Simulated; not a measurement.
# ZrO2: the cost of one run

Method: DFT LDA, scalar-relativistic, plane waves, PAW.

## (1) The system as given

It takes space group Pnma (No. 62, orthorhombic). The conventional cell has a = 5.517 Å, b = 3.284 Å, c = 6.425 Å, α = 90.00°, β = 90.00°, γ = 90.00°. Around Zr (site symmetry m) lie 7 O at 2.11 to 2.28 Å. O (site symmetry m) has 3 Zr at 2.17 to 2.28 Å in its first shell of neighbours. O (site symmetry m) has 4 Zr at 2.11 to 2.15 Å in its first shell of neighbours.

Structure file:

```
CELL_PARAMETERS angstrom
5.51683 0.00000 0.00000
0.00000 3.28369 0.00000
0.00000 0.00000 6.42451
ATOMIC_POSITIONS crystal
Zr 0.75426 0.25000 0.11299
Zr 0.24574 0.75000 0.88701
Zr 0.25426 0.25000 0.38701
Zr 0.74574 0.75000 0.61299
O 0.97449 0.75000 0.33786
O 0.02551 0.25000 0.66214
O 0.47449 0.75000 0.16214
O 0.52551 0.25000 0.83786
O 0.85953 0.75000 0.92654
O 0.14047 0.25000 0.07346
O 0.35953 0.75000 0.57346
O 0.64047 0.25000 0.42654
```

It goes back to an entry of the Materials Project, which need not be the stable form.

It is the result of an earlier relaxation at this level (volume 9.70 Å³/atom; gap on the mesh: 2.80 eV).

## (2) The undisturbed cell

input.yaml reads:

```yaml
crystal:
  lattice:
    - [5.516829404, 0.0, 0.0]
    - [0.0, 3.2836914271, 0.0]
    - [0.0, 0.0, 6.4245064792]
  atoms:
    - { symbol: Zr, position: [0.754259592, 0.25, 0.1129892036] }
    - { symbol: Zr, position: [0.245740408, 0.75, 0.8870107964] }
    - { symbol: Zr, position: [0.254259592, 0.25, 0.3870107964] }
    - { symbol: Zr, position: [0.745740408, 0.75, 0.6129892036] }
    - { symbol: O, position: [0.9744906863, 0.75, 0.3378624857] }
    - { symbol: O, position: [0.0255093137, 0.25, 0.6621375143] }
    - { symbol: O, position: [0.4744906863, 0.75, 0.1621375143] }
    - { symbol: O, position: [0.5255093137, 0.25, 0.8378624857] }
    - { symbol: O, position: [0.8595268142, 0.75, 0.9265356687] }
    - { symbol: O, position: [0.1404731858, 0.25, 0.0734643313] }
    - { symbol: O, position: [0.3595268142, 0.75, 0.5734643313] }
    - { symbol: O, position: [0.6404731858, 0.25, 0.4265356687] }
basis:
  ecutwfc: 420
kpoints:
  mp_grid: { grid: [4, 6, 4] }
hamiltonian:
  xc: lda
scf:
  occupations: { method: gaussian, width: 0.05 }
output:
  forces: true
  stress: true
  eigenvalues: true
```

Launch:

```bash
dft run input.yaml --threads 2 --pin off --max-ram 5120MiB --backend cpu --events-out ev --progress --plain --runs-dir out
```

**Question.** How long does this run take on 2 threads of Intel Xeon at 2.50GHz (Skylake/Cascade Lake), shared host, and how much memory does it need?

About 15 s, with a peak of 0.53 GiB.
